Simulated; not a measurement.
**Be: a listed cell, distorted in several ways**

A set of self-consistent runs on Be under moves of single atoms, random distortions, further strains and shifts, distortions that keep the symmetry, other functionals, to map its energy surface near the listed cell.

The COD cell was measured well above room temperature, so it is larger than a cold one.

Method: DFT PBEsol, scalar-relativistic, plane waves, PAW.

1 further run of the same task is left out (set aside as unsound or not needed).

### 1 Starting point

It takes space group P6_3/mmc (No. 194, hexagonal). The conventional cell has a = 2.300 Å, b = 2.300 Å, c = 3.601 Å, α = 90.00°, β = 90.00°, γ = 120.00°. Be (site symmetry -6m2) has 12 Be at 2.24 to 2.30 Å as nearest neighbours.

Coordinates:

```cif
data_structure
_symmetry_space_group_name_H-M 'P 1'
_symmetry_Int_Tables_number 1
_cell_length_a 2.2995
_cell_length_b 2.2995
_cell_length_c 3.6009
_cell_angle_alpha 90.000
_cell_angle_beta 90.000
_cell_angle_gamma 120.000
_cell_volume 16.49
loop_
_atom_site_label
_atom_site_type_symbol
_atom_site_fract_x
_atom_site_fract_y
_atom_site_fract_z
_atom_site_occupancy
Be1 Be 0.33333 0.66667 0.25000 1
Be2 Be 0.66667 0.33333 0.75000 1
```

The structure comes from the Crystallography Open Database.

### 2 Functional and cell changed: r2SCAN

Against the listed cell: strain xx, yy, zz, yz, xz, xy = +1.3, +1.3, +1.3, +0.0, +0.0, +0.0 %.

Input file input.yaml:

```yaml
crystal:
  lattice:
    - [2.329717441, 0.0, 0.0]
    - [-1.1648587205, 2.0175944876, 0.0]
    - [0.0, 0.0, 3.648215826]
  atoms:
    - { symbol: Be, position: [0.3333333333, 0.6666666667, 0.25] }
    - { symbol: Be, position: [0.6666666667, 0.3333333333, 0.75] }
basis:
  ecutwfc: 500
kpoints:
  mp_grid: { grid: [21, 21, 12] }
hamiltonian:
  xc: r2scan
scf:
  occupations: { method: gaussian, width: 0.1 }
output:
  forces: true
  stress: true
  eigenvalues: true
```

Started as:

```bash
$ dft run input.yaml --threads 1 --pin off --max-ram 1331MiB --backend cpu --events-out ev --progress --plain --runs-dir out
```

What it wrote, cut to the lines that bear on the results:

```text
Warning: RAYON_NUM_THREADS=1 ignored (pool sized by the plan → 1); use --threads N
[...]
Pseudopotentials: kind: paw
Pseudopotential: Be, paw, valence charge 2, recommended cutoff 500 eV (meta_gga), Be.paw
Functional definition: r2SCAN
[...]
Crystal: 2 atoms, lattice volume = 17.148 Å³
Basis set: ecut = 500 eV, 439 PW (Γ), exchange–correlation on 72×72×108 points (64 copies of the dense FFT grid, shifted against one another)
Bands: 6, of which v1, the nominal top of the filled ones, is band 2 counted from 1 (1 counted from 0)
Symmetry: 24 space group operations
Space group: P63/mmc (ITA 194), of the structure as read, at distance tolerance 2.6e-5 Å
k-points: 336 of 5292
[...]
SCF iter   1: F=—  HF=-186.617487 eV  |F-HF|=—  |Δ(HF+E_count)|=         —  Δρ=3.36e-3  dr2=1.48e-3  dr2_τ=4.83e-2  ethr=1.77e-3  ⟨swp⟩=5.5  Hψ=18399  notcnv=0
[...]
SCF iter   6: F=-186.630713 eV  HF=-186.630713 eV  |F-HF|=1.34e-8  |Δ(HF+E_count)|=   3.86e-7  Δρ=2.15e-5  dr2=6.68e-8  dr2_τ=2.52e-10  ethr=2.50e-9  ⟨swp⟩=3.0  Hψ=6401  notcnv=0
[...]
SCF converged after 6 iterations
Free energy (F): -186.630713 eV
[...]
E sigma→0 (E₀):  -186.629853 eV
Entropy (-TS):   -0.001721 eV (-0.860 meV/atom)
Fermi energy:    7.522310 eV
[...]
--- Forces (eV/Å), atoms counted from 1 ---
  atom   1  Be    -0.00000000     0.00000000     0.00000000
  atom   2  Be     0.00000000    -0.00000000     0.00000000
[...]
--- Stress (GPa, compression-positive) ---
       -9.177979       0.000000       0.000000
        0.000000      -9.177979       0.000000
        0.000000       0.000000      -7.966746
  P = ⅓ Tr σ = -8.7742 GPa (-87.742 kbar)
--- Band table (eV; the first three rows and the last of 336) ---
  k-point 0: bands = ["-4.2756", "3.0954", "8.3905", "23.7130", "23.7130", "26.6332"]
[...]
```

Run time: 9.2 s. Hardware: 1 thread of an x86-64 CPU, shared host; peak memory 0.38 GiB.

### 3 A distortion that keeps the symmetry

The change: strain xx, yy, zz, yz, xz, xy = -3.7, -3.7, -0.7, +0.0, +0.0, +0.0 %.

Input file input.yaml:

```yaml
crystal:
  lattice:
    - [2.214995287, 0.0, 0.0]
    - [-1.1074976435, 1.9182421878, 0.0]
    - [0.0, 0.0, 3.576593925]
  atoms:
    - { symbol: Be, position: [0.3333333333, 0.6666666667, 0.25] }
    - { symbol: Be, position: [0.6666666667, 0.3333333333, 0.75] }
basis:
  ecutwfc: 420
kpoints:
  mp_grid: { grid: [21, 21, 12] }
hamiltonian:
  xc: pbesol
scf:
  occupations: { method: gaussian, width: 0.1 }
output:
  forces: true
  stress: true
  eigenvalues: true
```

Started as:

```bash
$ dft run input.yaml --threads 1 --pin off --max-ram 1331MiB --backend cpu --events-out ev --progress --plain --runs-dir out
```

What it wrote, cut to the lines that bear on the results:

```text
Warning: RAYON_NUM_THREADS=1 ignored (pool sized by the plan → 1); use --threads N
[...]
[... 1 set-up line as earlier in the session ...]
Pseudopotential: Be, paw, valence charge 2, recommended cutoff 420 eV (normal), Be.paw
Functional definition: PBEsol
[...]
Crystal: 2 atoms, lattice volume = 15.197 Å³
Basis set: ecut = 420 eV, 311 PW (Γ), exchange–correlation on 30×30×48 points (8 copies of the dense FFT grid, shifted against one another)
Bands: 6, of which v1, the nominal top of the filled ones, is band 2 counted from 1 (1 counted from 0)
[... 1 set-up line as earlier in the session ...]
Space group: P63/mmc (ITA 194), of the structure as read, at distance tolerance 2.5e-5 Å
k-points: 336 of 5292
[...]
SCF iter   1: F=—  HF=-180.685608 eV  |F-HF|=—  |Δ(HF+E_count)|=         —  Δρ=1.76e-3  dr2=3.48e-4  ethr=1.77e-3  ⟨swp⟩=5.4  Hψ=17582  notcnv=0
[...]
SCF iter   6: F=-180.685441 eV  HF=-180.685441 eV  |F-HF|=1.14e-13  |Δ(HF+E_count)|=  4.75e-12  Δρ=2.15e-8  dr2=1.55e-14  ethr=1.00e-12  ⟨swp⟩=1.0  Hψ=5107  notcnv=0
[...]
SCF converged after 6 iterations
Free energy (F): -180.685441 eV
[...]
E sigma→0 (E₀):  -180.684727 eV
Entropy (-TS):   -0.001428 eV (-0.714 meV/atom)
Fermi energy:    8.610150 eV
[...]
--- Forces (eV/Å), atoms counted from 1 ---
  atom   1  Be     0.00000000     0.00000000     0.00000000
  atom   2  Be    -0.00000000    -0.00000000     0.00000000
[...]
--- Stress (GPa, compression-positive) ---
        6.637574       0.000000       0.000000
        0.000000       6.637574       0.000000
        0.000000       0.000000      -1.801477
  P = ⅓ Tr σ = 3.8246 GPa (38.246 kbar)
--- Band table (eV; the first three rows and the last of 336) ---
  k-point 0: bands = ["-3.0740", "3.6434", "9.3101", "25.4968", "25.4968", "28.2877"]
[...]
```

Run time: 4.4 s. Hardware: 1 thread of an x86-64 CPU, shared host; peak memory 0.33 GiB.

### 4 A distortion of lower symmetry

What differs from the listed cell: strain xx, yy, zz, yz, xz, xy = +4.2, -2.8, +6.3, +0.0, +0.0, +6.0 %; atoms moved by 0.15 Å root mean square, at most 0.15 Å.

Input file input.yaml:

```yaml
crystal:
  lattice:
    - [2.3954831977, 0.1379701191, 0.0]
    - [-1.0782559708, 1.8675981722, 0.0]
    - [0.0, 0.0, 3.829161051]
  atoms:
    - { symbol: Be, position: [0.4086561997, 0.7043280999, 0.25] }
    - { symbol: Be, position: [0.5913438003, 0.2956719001, 0.75] }
basis:
  ecutwfc: 420
kpoints:
  mp_grid: { grid: [18, 18, 10] }
hamiltonian:
  xc: pbesol
scf:
  occupations: { method: gaussian, width: 0.1 }
output:
  forces: true
  stress: true
  eigenvalues: true
```

Started as:

```bash
$ dft run input.yaml --threads 1 --pin off --max-ram 1331MiB --backend cpu --events-out ev --progress --plain --runs-dir out
```

What it wrote, cut to the lines that bear on the results:

```text
Warning: the atoms were moved onto the symmetric positions of the space group found under crystal.symmetry.tolerance 1.0e-5 (fractional; no operation is sought that the atoms, as they stand in a round, miss by more than twice it, and no atom is moved by as much as it), and the run uses [...]
Warning: RAYON_NUM_THREADS=1 ignored (pool sized by the plan → 1); use --threads N
[...]
[... 3 set-up lines as earlier in the session ...]
[...]
Crystal: 2 atoms, lattice volume = 17.701 Å³
Basis set: ecut = 420 eV, 349 PW (Γ), exchange–correlation on 36×30×54 points (8 copies of the dense FFT grid, shifted against one another)
Bands: 6, of which v1, the nominal top of the filled ones, is band 2 counted from 1 (1 counted from 0)
Symmetry: 8 space group operations
Space group: Cmcm (ITA 63), of the structure as read, at distance tolerance 2.6e-5 Å
k-points: 546 of 3240
[...]
SCF iter   1: F=—  HF=-180.314867 eV  |F-HF|=—  |Δ(HF+E_count)|=         —  Δρ=2.08e-3  dr2=6.13e-4  ethr=1.77e-3  ⟨swp⟩=5.4  Hψ=29214  notcnv=0
[...]
SCF iter   6: F=-180.314706 eV  HF=-180.314706 eV  |F-HF|=8.53e-14  |Δ(HF+E_count)|=  2.81e-12  Δρ=3.41e-8  dr2=8.95e-14  ethr=1.00e-12  ⟨swp⟩=1.0  Hψ=8280  notcnv=0
[...]
SCF converged after 6 iterations
Free energy (F): -180.314706 eV
[...]
E sigma→0 (E₀):  -180.313819 eV
Entropy (-TS):   -0.001775 eV (-0.888 meV/atom)
Fermi energy:    6.900321 eV
[...]
--- Forces (eV/Å), atoms counted from 1 ---
  atom   1  Be    -0.39895717    -0.23033800     0.00000000
  atom   2  Be     0.39895717     0.23033800     0.00000000
[...]
--- Stress (GPa, compression-positive) ---
      -10.786578     -15.426749       0.000000
      -15.426749       7.026702       0.000000
        0.000000       0.000000     -17.904996
  P = ⅓ Tr σ = -7.2216 GPa (-72.216 kbar)
--- Band table (eV; the first three rows and the last of 546) ---
  k-point 0: bands = ["-3.6150", "2.5438", "7.0612", "20.8604", "22.1070", "23.8829"]
[...]
```

Run time: 8.5 s. Hardware: 1 thread, shared host; peak memory 0.37 GiB.

### 5 A random distortion, cell strained

What differs from the listed cell: strain xx, yy, zz, yz, xz, xy = +1.1, +0.5, +1.9, +0.3, +1.0, -0.4 %; atoms moved by 0.03 Å root mean square, at most 0.03 Å.

Input file input.yaml:

```yaml
crystal:
  lattice:
    - [2.3256473225, -0.0088300876, 0.0229950198]
    - [-1.1704707415, 2.0064365712, -0.0056825427]
    - [0.036009, 0.010514628, 3.669173064]
  atoms:
    - { symbol: Be, position: [0.3446478006, 0.670221906, 0.2446652226] }
    - { symbol: Be, position: [0.6553521994, 0.329778094, 0.7553347774] }
basis:
  ecutwfc: 420
kpoints:
  mp_grid: { grid: [18, 18, 10] }
hamiltonian:
  xc: pbesol
scf:
  occupations: { method: gaussian, width: 0.1 }
output:
  forces: true
  stress: true
  eigenvalues: true
  populations: true
```

Started as:

```bash
$ dft run input.yaml --threads 1 --pin off --max-ram 1331MiB --backend cpu --events-out ev --progress --plain --runs-dir out
```

What it wrote, cut to the lines that bear on the results:

```text
Warning: RAYON_NUM_THREADS=1 ignored (pool sized by the plan → 1); use --threads N
[...]
[... 3 set-up lines as earlier in the session ...]
[...]
Crystal: 2 atoms, lattice volume = 17.082 Å³
Basis set: ecut = 420 eV, 313 PW (Γ), exchange–correlation on 32×32×50 points (8 copies of the dense FFT grid, shifted against one another)
Bands: 6, of which v1, the nominal top of the filled ones, is band 2 counted from 1 (1 counted from 0)
Symmetry: 2 space group operations
Space group: P-1 (ITA 2), of the structure as read, at distance tolerance 2.6e-5 Å
k-points: 1624 of 3240
[...]
SCF iter   1: F=—  HF=-180.641873 eV  |F-HF|=—  |Δ(HF+E_count)|=         —  Δρ=1.18e-3  dr2=1.70e-4  ethr=1.77e-3  ⟨swp⟩=5.4  Hψ=85671  notcnv=0
[...]
SCF iter   6: F=-180.641812 eV  HF=-180.641812 eV  |F-HF|=7.88e-11  |Δ(HF+E_count)|=   1.16e-9  Δρ=4.68e-7  dr2=1.02e-10  ethr=8.30e-11  ⟨swp⟩=1.8  Hψ=26601  notcnv=0
[...]
SCF converged after 6 iterations
Free energy (F): -180.641812 eV
[...]
E sigma→0 (E₀):  -180.641260 eV
Entropy (-TS):   -0.001103 eV (-0.552 meV/atom)
Fermi energy:    7.567644 eV
[...]
--- Forces (eV/Å), atoms counted from 1 ---
  atom   1  Be    -0.12759075    -0.04956071     0.25704967
  atom   2  Be     0.12759075     0.04956071    -0.25704967
[...]
--- Stress (GPa, compression-positive) ---
       -9.919605       0.028891      -2.792475
        0.028891      -7.808521      -0.752281
       -2.792475      -0.752281      -9.806523
  P = ⅓ Tr σ = -9.1782 GPa (-91.782 kbar)
--- Band table (eV; the first three rows and the last of 1624) ---
  k-point 0: bands = ["-3.5065", "3.1888", "8.1965", "22.3124", "22.7854", "25.0295"]
[...]
--- Löwdin populations: 2 sites ---
  site symbol       q [e]
     0     Be      1.2569
     1     Be      1.2569
  spilling = 0.371558 (of n_electrons = 4.000000)
```

It took 30 s on 1 thread of an x86-64 CPU, shared host; peak memory 0.51 GiB.

By site:

```csv
atom,Löwdin electrons
Be1,1.26
Be2,1.26
```

The Löwdin counts miss 1.49 of the 4 electrons, which the atomic orbitals do not span, so they are no charges.

Sizes of the forces (eV/Å): Be1 0.29, Be2 0.29.

[end of part 1 of 2]
